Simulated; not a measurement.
# Cs: energies, forces and stress near the listed structure

How do energy, forces, pressure and gap of Cs change under moves of single atoms, swapped elements, distortions that keep the symmetry? Each case is one self-consistent run.

Computed with an electronic-structure code (DFT PBEsol, scalar-relativistic, plane waves, PAW, unless a step's input says otherwise).

### 1 The structure to begin with

The structure is hexagonal, space group P6_3/mmc (No. 194). The conventional cell has a = 5.566 Å, b = 5.566 Å, c = 18.522 Å, α = 90.00°, β = 90.00°, γ = 120.00°.

Structure file:

```cif
data_structure
_symmetry_space_group_name_H-M 'P6_3/mmc'
_symmetry_Int_Tables_number 194
_cell_length_a 5.5659
_cell_length_b 5.5659
_cell_length_c 18.5216
_cell_angle_alpha 90.000
_cell_angle_beta 90.000
_cell_angle_gamma 120.000
_cell_volume 496.91
loop_
_atom_site_label
_atom_site_type_symbol
_atom_site_symmetry_multiplicity
_atom_site_Wyckoff_symbol
_atom_site_fract_x
_atom_site_fract_y
_atom_site_fract_z
_atom_site_occupancy
Cs1 Cs 2 a 0.00000 0.00000 0.00000 1
Cs2 Cs 2 c 0.33333 0.66667 0.25000 1
```

The structure comes from the Materials Project (structure only).

### 2 A single atom displaced

The change: atom 1 (Cs) moved by 0.09 Å.

input.yaml

```yaml
crystal:
  lattice:
    - [5.5659085693, 0.0, 0.0]
    - [-2.7829542847, 4.8202182162, 0.0]
    - [0.0, 0.0, 18.52157517]
  atoms:
    - { symbol: Cs, position: [0.0132530493, 0.016750279, 0.001568981] }
    - { symbol: Cs, position: [0.33333333, 0.66666667, 0.25] }
    - { symbol: Cs, position: [0.0, 0.0, 0.5] }
    - { symbol: Cs, position: [0.66666667, 0.33333333, 0.75] }
basis:
  ecutwfc: 420
kpoints:
  mp_grid: { grid: [9, 9, 2] }
hamiltonian:
  xc: pbesol
scf:
  occupations: { method: gaussian, width: 0.1 }
output:
  forces: true
  stress: true
  eigenvalues: true
  populations: true
```

On the command line:

```console
$ dft run input.yaml --threads 1 --pin off --max-ram 1331MiB --backend cpu --events-out ev --progress --plain --runs-dir out
```

The log of the run, shortened:

```text
Warning: RAYON_NUM_THREADS=1 ignored (pool sized by the plan → 1); use --threads N
[...]
Pseudopotentials: kind: paw
Pseudopotential: Cs, paw, valence charge 9, recommended cutoff 420 eV (normal), Cs.paw
Functional definition: PBEsol
[...]
Crystal: 4 atoms, lattice volume = 496.913 Å³
Basis set: ecut = 420 eV, 9733 PW (Γ), exchange–correlation on 80×80×250 points (8 copies of the dense FFT grid, shifted against one another)
Bands: 22, of which v1, the nominal top of the filled ones, is band 18 counted from 1 (17 counted from 0)
Symmetry: 1 space group operations
Space group: P1 (ITA 1), of the structure as read, at distance tolerance 7.9e-5 Å
k-points: 82 of 162 (time reversal used)
[...]
SCF iter   1: F=—  HF=-22343.147352 eV  |F-HF|=—  |Δ(HF+E_count)|=         —  Δρ=4.25e-4  dr2=1.23e-3  ethr=1.77e-3  ⟨swp⟩=6.9  Hψ=8827  notcnv=0
[...]
SCF iter   7: F=-22343.148350 eV  HF=-22343.148350 eV  |F-HF|=2.77e-8  |Δ(HF+E_count)|=   8.33e-9  Δρ=2.34e-6  dr2=5.88e-8  ethr=2.78e-10  ⟨swp⟩=7.2  Hψ=9315  notcnv=0
[...]
SCF converged after 7 iterations
Free energy (F): -22343.148350 eV
[...]
E sigma→0 (E₀):  -22343.135704 eV
Entropy (-TS):   -0.025291 eV (-6.323 meV/atom)
Fermi energy:    1.856464 eV
[...]
--- Forces (eV/Å), atoms counted from 1 ---
  atom   1  Cs    -0.00100697    -0.00301089    -0.00585607
  atom   2  Cs     0.00047358     0.00162240     0.00288859
  atom   3  Cs     0.00000241     0.00000711     0.00040271
  atom   4  Cs     0.00053086     0.00138114     0.00256433
[...]
--- Stress (GPa, compression-positive) ---
       -0.212502      -0.000081      -0.000093
       -0.000081      -0.212317       0.000335
       -0.000093       0.000335      -0.226265
  P = ⅓ Tr σ = -0.2170 GPa (-2.170 kbar)
--- Band table (eV; the first three rows and the last of 82) ---
  k-point 0: bands = ["-22.0606", "-22.0577", "-22.0575", "-22.0548", "-8.8870", "-8.8393", "-8.8372", "-8.7985", "-8.7983", "-8.7923", "-8.7917", "-8.7914", "-8.7912", "-8.7879", "-8.7848", "-8.7846", "0.2323", "0.7854", "0.7923", "1.7895", "2.4906", "3.3932"]
[...]
--- Löwdin populations: 4 sites ---
  site symbol       q [e]
     0     Cs      8.9699
     1     Cs      8.9684
     2     Cs      8.9699
     3     Cs      8.9672
  spilling = 0.003459 (of n_electrons = 36.000000)
```

It took 2.5 min on 1 thread of an x86-64 CPU, shared host; peak memory 1 GiB.

Site by site:

| atom | Löwdin electrons |
| --- | --- |
| Cs1 | 8.97 |
| Cs2 | 8.97 |
| Cs3 | 8.97 |
| Cs4 | 8.97 |

### 3 A distortion that keeps the symmetry

Against the listed cell: strain xx, yy, zz, yz, xz, xy = -0.9, -0.9, -2.4, +0.0, +0.0, +0.0 %.

input.yaml

```yaml
crystal:
  lattice:
    - [5.5168729148, 0.0, 0.0]
    - [-2.7584364575, 4.7777520937, 0.0]
    - [0.0, 0.0, 18.0805764652]
  atoms:
    - { symbol: Cs, position: [0.0, 0.0, 0.0] }
    - { symbol: Cs, position: [0.33333333, 0.66666667, 0.25] }
    - { symbol: Cs, position: [0.0, 0.0, 0.5] }
    - { symbol: Cs, position: [0.66666667, 0.33333333, 0.75] }
basis:
  ecutwfc: 420
kpoints:
  mp_grid: { grid: [9, 9, 4] }
hamiltonian:
  xc: pbesol
scf:
  occupations: { method: gaussian, width: 0.1 }
output:
  forces: true
  stress: true
  eigenvalues: true
```

On the command line:

```console
$ dft run input.yaml --threads 1 --pin off --max-ram 1331MiB --backend cpu --events-out ev --progress --plain --runs-dir out
```

The log of the run, shortened:

```text
Warning: RAYON_NUM_THREADS=1 ignored (pool sized by the plan → 1); use --threads N
[...]
Pseudopotentials: kind: paw
Pseudopotential: Cs, paw, valence charge 9, recommended cutoff 420 eV (normal), Cs.paw
Functional definition: PBEsol
[...]
Crystal: 4 atoms, lattice volume = 476.572 Å³
Basis set: ecut = 420 eV, 9271 PW (Γ), exchange–correlation on 80×80×250 points (8 copies of the dense FFT grid, shifted against one another)
Bands: 22, of which v1, the nominal top of the filled ones, is band 18 counted from 1 (17 counted from 0)
Symmetry: 24 space group operations
Space group: P63/mmc (ITA 194), of the structure as read, at distance tolerance 7.8e-5 Å
k-points: 36 of 324
[...]
SCF iter   1: F=—  HF=-22343.174070 eV  |F-HF|=—  |Δ(HF+E_count)|=         —  Δρ=4.33e-4  dr2=9.31e-4  ethr=1.77e-3  ⟨swp⟩=6.9  Hψ=3879  notcnv=0
[...]
SCF iter   7: F=-22343.175136 eV  HF=-22343.175136 eV  |F-HF|=3.49e-8  |Δ(HF+E_count)|=   9.17e-9  Δρ=2.63e-6  dr2=7.74e-8  ethr=2.78e-10  ⟨swp⟩=8.9  Hψ=3771  notcnv=0
[...]
SCF converged after 7 iterations
Free energy (F): -22343.175136 eV
[...]
E sigma→0 (E₀):  -22343.164340 eV
Entropy (-TS):   -0.021592 eV (-5.398 meV/atom)
Fermi energy:    2.015156 eV
[...]
--- Forces (eV/Å), atoms counted from 1 ---
  atom   1  Cs     0.00000000    -0.00000000     0.00000000
  atom   2  Cs    -0.00000000     0.00000000     0.00000000
  atom   3  Cs     0.00000000     0.00000000     0.00000000
  atom   4  Cs     0.00000000     0.00000000     0.00000000
[...]
--- Stress (GPa, compression-positive) ---
       -0.170623      -0.000000       0.000000
       -0.000000      -0.170623       0.000000
        0.000000       0.000000      -0.141657
  P = ⅓ Tr σ = -0.1610 GPa (-1.610 kbar)
--- Band table (eV; the first three rows and the last of 36) ---
  k-point 0: bands = ["-21.8665", "-21.8642", "-21.8638", "-21.8615", "-8.7086", "-8.6502", "-8.6493", "-8.6043", "-8.6043", "-8.5962", "-8.5962", "-8.5961", "-8.5961", "-8.5889", "-8.5880", "-8.5880", "0.3541", "0.9445", "0.9450", "1.9714", "2.7250", "3.6083"]
[...]
```

Wall time 44 s (1 thread of an x86-64 CPU, shared host); peak memory 0.72 GiB.

### 4 Substitution of an element, cell strained: Cs → Rb, first probe

Against the listed cell: Rb takes all sites of Cs, and lengths are scaled by 0.941 as a first guess of the size; strain xx, yy, zz, yz, xz, xy = +5.1, +5.1, +3.6, +0.0, +0.0, +0.0 %.

input.yaml

```yaml
crystal:
  lattice:
    - [5.5068944269, 0.0, 0.0]
    - [-2.7534472135, 4.7691104697, 0.0]
    - [0.0, 0.0, 18.0637673767]
  atoms:
    - { symbol: Rb, position: [0.0, 0.0, 0.0] }
    - { symbol: Rb, position: [0.33333333, 0.66666667, 0.25] }
    - { symbol: Rb, position: [0.0, 0.0, 0.5] }
    - { symbol: Rb, position: [0.66666667, 0.33333333, 0.75] }
basis:
  ecutwfc: 420
kpoints:
  mp_grid: { grid: [6, 6, 1] }
hamiltonian:
  xc: pbesol
scf:
  occupations: { method: gaussian, width: 0.1 }
output:
  forces: true
  stress: true
  eigenvalues: true
```

On the command line:

```console
$ dft run input.yaml --threads 1 --pin off --max-ram 1331MiB --backend cpu --events-out ev --progress --plain --runs-dir out
```

The log of the run, shortened:

```text
[...]
SCF converged after 7 iterations
Free energy (F): -12867.774284 eV
[...]
E sigma→0 (E₀):  -12867.767969 eV
Entropy (-TS):   -0.012630 eV (-3.158 meV/atom)
Fermi energy:    1.028009 eV
[...]
--- Forces (eV/Å), atoms counted from 1 ---
  atom   1  Rb     0.00000000    -0.00000000     0.00000000
  atom   2  Rb     0.00000000    -0.00000000     0.00000000
  atom   3  Rb     0.00000000    -0.00000000    -0.00000000
  atom   4  Rb    -0.00000000     0.00000000    -0.00000000
[...]
--- Stress (GPa, compression-positive) ---
       -0.453607       0.000000      -0.000000
        0.000000      -0.453607       0.000000
       -0.000000       0.000000      -0.657557
  P = ⅓ Tr σ = -0.5216 GPa (-5.216 kbar)
--- Band table (eV; the first three rows and the last of 7) ---
  k-point 0: bands = ["-28.1056", "-28.1055", "-28.1016", "-28.1016", "-12.1964", "-12.1815", "-12.1761", "-12.1688", "-12.1688", "-12.1674", "-12.1674", "-12.1645", "-12.1645", "-12.1630", "-12.1630", "-12.1611", "-0.7098", "-0.1746", "-0.1732", "1.0715", "1.4663", "3.0617"]
[...]
```

It took 9 s on 1 thread of an x86-64 CPU, shared host; peak memory 0.53 GiB.

### 5 One element swapped, cell strained: Cs → Rb

Edit input.yaml of step 4 so:

```diff
@@ -13,3 +13,3 @@
 kpoints:
-  mp_grid: { grid: [6, 6, 1] }
+  mp_grid: { grid: [9, 9, 4] }
 hamiltonian:
```

On the command line:

```console
$ dft run input.yaml --threads 1 --pin off --max-ram 1331MiB --backend cpu --events-out ev --progress --plain --runs-dir out
```

The log of the run, shortened:

```text
Warning: RAYON_NUM_THREADS=1 ignored (pool sized by the plan → 1); use --threads N
[...]
Pseudopotentials: kind: paw
Pseudopotential: Rb, paw, valence charge 9, recommended cutoff 420 eV (normal), Rb.paw
Functional definition: PBEsol
[...]
Crystal: 4 atoms, lattice volume = 474.409 Å³
Basis set: ecut = 420 eV, 9235 PW (Γ), exchange–correlation on 80×80×250 points (8 copies of the dense FFT grid, shifted against one another)
Bands: 22, of which v1, the nominal top of the filled ones, is band 18 counted from 1 (17 counted from 0)
Symmetry: 24 space group operations
Space group: P63/mmc (ITA 194), of the structure as read, at distance tolerance 7.8e-5 Å
k-points: 36 of 324
[...]
SCF iter   1: F=—  HF=-12867.721493 eV  |F-HF|=—  |Δ(HF+E_count)|=         —  Δρ=6.04e-4  dr2=1.42e-3  ethr=1.77e-3  ⟨swp⟩=8.2  Hψ=3703  notcnv=0
[...]
SCF iter   7: F=-12867.721667 eV  HF=-12867.721667 eV  |F-HF|=3.08e-9  |Δ(HF+E_count)|=   2.77e-8  Δρ=1.99e-6  dr2=3.11e-8  ethr=2.78e-10  ⟨swp⟩=7.5  Hψ=3601  notcnv=0
[...]
SCF converged after 7 iterations
Free energy (F): -12867.721667 eV
[...]
E sigma→0 (E₀):  -12867.711983 eV
Entropy (-TS):   -0.019369 eV (-4.842 meV/atom)
Fermi energy:    0.951818 eV
[...]
--- Forces (eV/Å), atoms counted from 1 ---
  atom   1  Rb    -0.00000000     0.00000000     0.00000000
  atom   2  Rb     0.00000000    -0.00000000     0.00000000
  atom   3  Rb    -0.00000000     0.00000000     0.00000000
  atom   4  Rb    -0.00000000     0.00000000    -0.00000000
[...]
--- Stress (GPa, compression-positive) ---
       -0.519217       0.000000      -0.000000
        0.000000      -0.519217       0.000000
       -0.000000       0.000000      -0.496688
  P = ⅓ Tr σ = -0.5117 GPa (-5.117 kbar)
--- Band table (eV; the first three rows and the last of 36) ---
  k-point 0: bands = ["-28.1049", "-28.1046", "-28.1041", "-28.1038", "-12.1984", "-12.1816", "-12.1806", "-12.1685", "-12.1685", "-12.1661", "-12.1661", "-12.1658", "-12.1658", "-12.1636", "-12.1634", "-12.1634", "-0.7100", "-0.1745", "-0.1740", "1.0703", "1.4669", "3.0616"]
[...]
```

Run time: 31 s. Hardware: 1 thread of an x86-64 CPU, shared host; peak memory 0.69 GiB.

### 6 One element swapped, cell strained: Cs → Rb, first probe

Against the listed cell: Rb takes all sites of Cs, and lengths are scaled by 0.941 as a first guess of the size; strain xx, yy, zz, yz, xz, xy = -1.5, -1.5, -1.5, +0.0, +0.0, +0.0 %.

Edit input.yaml of step 5 so:

```diff
@@ -2,5 +2,5 @@
   lattice:
-    - [5.5068944269, 0.0, 0.0]
-    - [-2.7534472135, 4.7691104697, 0.0]
-    - [0.0, 0.0, 18.0637673767]
+    - [5.1613812543, 0.0, 0.0]
+    - [-2.5806906272, 4.4698872849, 0.0]
+    - [0.0, 0.0, 17.1754368029]
   atoms:
@@ -13,3 +13,3 @@
 kpoints:
-  mp_grid: { grid: [9, 9, 4] }
+  mp_grid: { grid: [6, 6, 1] }
 hamiltonian:
```

On the command line:

```console
$ dft run input.yaml --threads 1 --pin off --max-ram 1331MiB --backend cpu --events-out ev --progress --plain --runs-dir out
```

The log of the run, shortened:

```text
[...]
SCF converged after 6 iterations
Free energy (F): -12867.982100 eV
[...]
E sigma→0 (E₀):  -12867.976426 eV
Entropy (-TS):   -0.011348 eV (-2.837 meV/atom)
Fermi energy:    1.652874 eV
[...]
--- Forces (eV/Å), atoms counted from 1 ---
  atom   1  Rb    -0.00000000    -0.00000000     0.00000000
  atom   2  Rb     0.00000000     0.00000000     0.00000000
  atom   3  Rb    -0.00000000    -0.00000000     0.00000000
  atom   4  Rb    -0.00000000     0.00000000     0.00000000
[...]
--- Stress (GPa, compression-positive) ---
       -0.219525      -0.000000       0.000000
        0.000000      -0.219525       0.000000
        0.000000       0.000000      -0.519864
  P = ⅓ Tr σ = -0.3196 GPa (-3.196 kbar)
--- Band table (eV; the first three rows and the last of 7) ---
  k-point 0: bands = ["-27.3594", "-27.3590", "-27.3564", "-27.3560", "-11.4770", "-11.4460", "-11.4419", "-11.4198", "-11.4198", "-11.4161", "-11.4161", "-11.4146", "-11.4146", "-11.4108", "-11.4108", "-11.4103", "-0.3201", "0.2873", "0.2888", "1.6355", "2.1071", "3.7340"]
[...]
```

Wall time 5.9 s (1 thread of an x86-64 CPU, shared host); peak memory 0.48 GiB.

### 7 Substitution of an element, cell strained: Cs → Rb

Edit input.yaml of step 6 so:

```diff
@@ -13,3 +13,3 @@
 kpoints:
-  mp_grid: { grid: [6, 6, 1] }
+  mp_grid: { grid: [9, 9, 4] }
 hamiltonian:
@@ -22 +22,5 @@
   eigenvalues: true
+  write_density: true
+  write_potential: true
+  elf: true
+  volumetric_format: npy
```

On the command line:

```console
$ dft run input.yaml --threads 1 --pin off --max-ram 1331MiB --backend cpu --events-out ev --progress --plain --runs-dir out
```

The log of the run, shortened:

```text
Warning: RAYON_NUM_THREADS=1 ignored (pool sized by the plan → 1); use --threads N
[...]
Pseudopotentials: kind: paw
Pseudopotential: Rb, paw, valence charge 9, recommended cutoff 420 eV (normal), Rb.paw
Functional definition: PBEsol
[...]
Crystal: 4 atoms, lattice volume = 396.251 Å³
Basis set: ecut = 420 eV, 7779 PW (Γ), exchange–correlation on 72×72×240 points (8 copies of the dense FFT grid, shifted against one another)
Bands: 22, of which v1, the nominal top of the filled ones, is band 18 counted from 1 (17 counted from 0)
Symmetry: 24 space group operations
Space group: P63/mmc (ITA 194), of the structure as read, at distance tolerance 7.3e-5 Å
k-points: 36 of 324
[...]
SCF iter   1: F=—  HF=-12867.931160 eV  |F-HF|=—  |Δ(HF+E_count)|=         —  Δρ=6.54e-4  dr2=9.63e-4  ethr=1.77e-3  ⟨swp⟩=7.9  Hψ=3788  notcnv=0
[...]
SCF iter   7: F=-12867.931282 eV  HF=-12867.931282 eV  |F-HF|=1.24e-8  |Δ(HF+E_count)|=   9.22e-9  Δρ=2.40e-6  dr2=3.33e-8  ethr=2.78e-10  ⟨swp⟩=10.9  Hψ=5737  notcnv=0
[...]
SCF converged after 7 iterations
Free energy (F): -12867.931282 eV
[...]
E sigma→0 (E₀):  -12867.923077 eV
Entropy (-TS):   -0.016411 eV (-4.103 meV/atom)
Fermi energy:    1.565289 eV
[...]
--- Forces (eV/Å), atoms counted from 1 ---
  atom   1  Rb    -0.00000000    -0.00000000     0.00000000
  atom   2  Rb     0.00000000     0.00000000     0.00000000
  atom   3  Rb    -0.00000000     0.00000000     0.00000000
  atom   4  Rb    -0.00000000     0.00000000     0.00000000
[...]
--- Stress (GPa, compression-positive) ---
       -0.305206      -0.000000       0.000000
       -0.000000      -0.305206       0.000000
        0.000000       0.000000      -0.318647
  P = ⅓ Tr σ = -0.3097 GPa (-3.097 kbar)
--- Band table (eV; the first three rows and the last of 36) ---
  k-point 0: bands = ["-27.3599", "-27.3589", "-27.3586", "-27.3576", "-11.4791", "-11.4465", "-11.4458", "-11.4201", "-11.4201", "-11.4158", "-11.4158", "-11.4157", "-11.4157", "-11.4126", "-11.4113", "-11.4113", "-0.3203", "0.2876", "0.2880", "1.6348", "2.1073", "3.7339"]
[...]
```

It took 33 s on 1 thread of an x86-64 CPU, shared host; peak memory 0.62 GiB.

Density in a lattice plane of the grid's cell (edges 5.16 and 17.18 Å, at 0.000 of the third edge), which holds Rb.

Ten even steps from '0' (0.01 e/Å³) to '9' (1.81 e/Å³):
```
52000002
00000000
00000000
00000000
00000000
00000000
00000000
00000000
52000002
49000009
52000002
00000000
00000000
00000000
00000000
00000000
00000000
00000000
52000002
49000009
```
Columns run along the first of these edges and rows up along the second, over one cell in 8 and 20 even steps from the bottom left corner. Atoms in the plane (fractional): Rb at (0.00, 0.00), Rb at (0.00, 0.50).

ELF in the same plane.

Values, 12 rows by 6 columns:
```
0.30 0.08 0.11 0.41 0.11 0.08
0.46 0.37 0.10 0.05 0.10 0.37
0.48 0.14 0.06 0.20 0.06 0.14
0.46 0.37 0.10 0.05 0.10 0.37
0.30 0.08 0.11 0.41 0.11 0.08
0.00 0.86 0.07 0.24 0.07 0.86
0.30 0.08 0.11 0.41 0.11 0.08
0.46 0.37 0.10 0.05 0.10 0.37
0.48 0.14 0.06 0.20 0.06 0.14
0.46 0.37 0.10 0.05 0.10 0.37
0.30 0.08 0.11 0.41 0.11 0.08
0.00 0.86 0.07 0.24 0.07 0.86
```
Columns run along the first of these edges and rows up along the second, over one cell in 6 and 12 even steps from the bottom left corner. Atoms in the plane (fractional): Rb at (0.00, 0.00), Rb at (0.00, 0.50).

Both are smooth fields of the valence electrons: close to the nuclei they are not physical.

### 8 Summary of results

```
step                                                case  energy (meV/atom)  pressure (GPa)  largest force (eV/Å)  gap on the mesh (eV)
   2                             a single atom displaced               +0.0            -0.2                  0.01                  0.00
   3                a distortion that keeps the symmetry              -7.2*            -0.2                  0.00                  0.00
   5         one element swapped, cell strained: Cs → Rb                n/a            -0.5                  0.00                  0.00
   7  substitution of an element, cell strained: Cs → Rb                n/a            -0.3                  0.00                  0.00
```

Energies are counted from step 2, with the smearing taken to zero; a star marks another k mesh, which can shift energies by itself, so starred rows don't rank against the others. Other atoms or functionals have another zero of energy (n/a). A gap of 0.00 means none on the mesh at this level.

**Reading.** The distorted cells of the listed formula and level show no gap on the mesh.
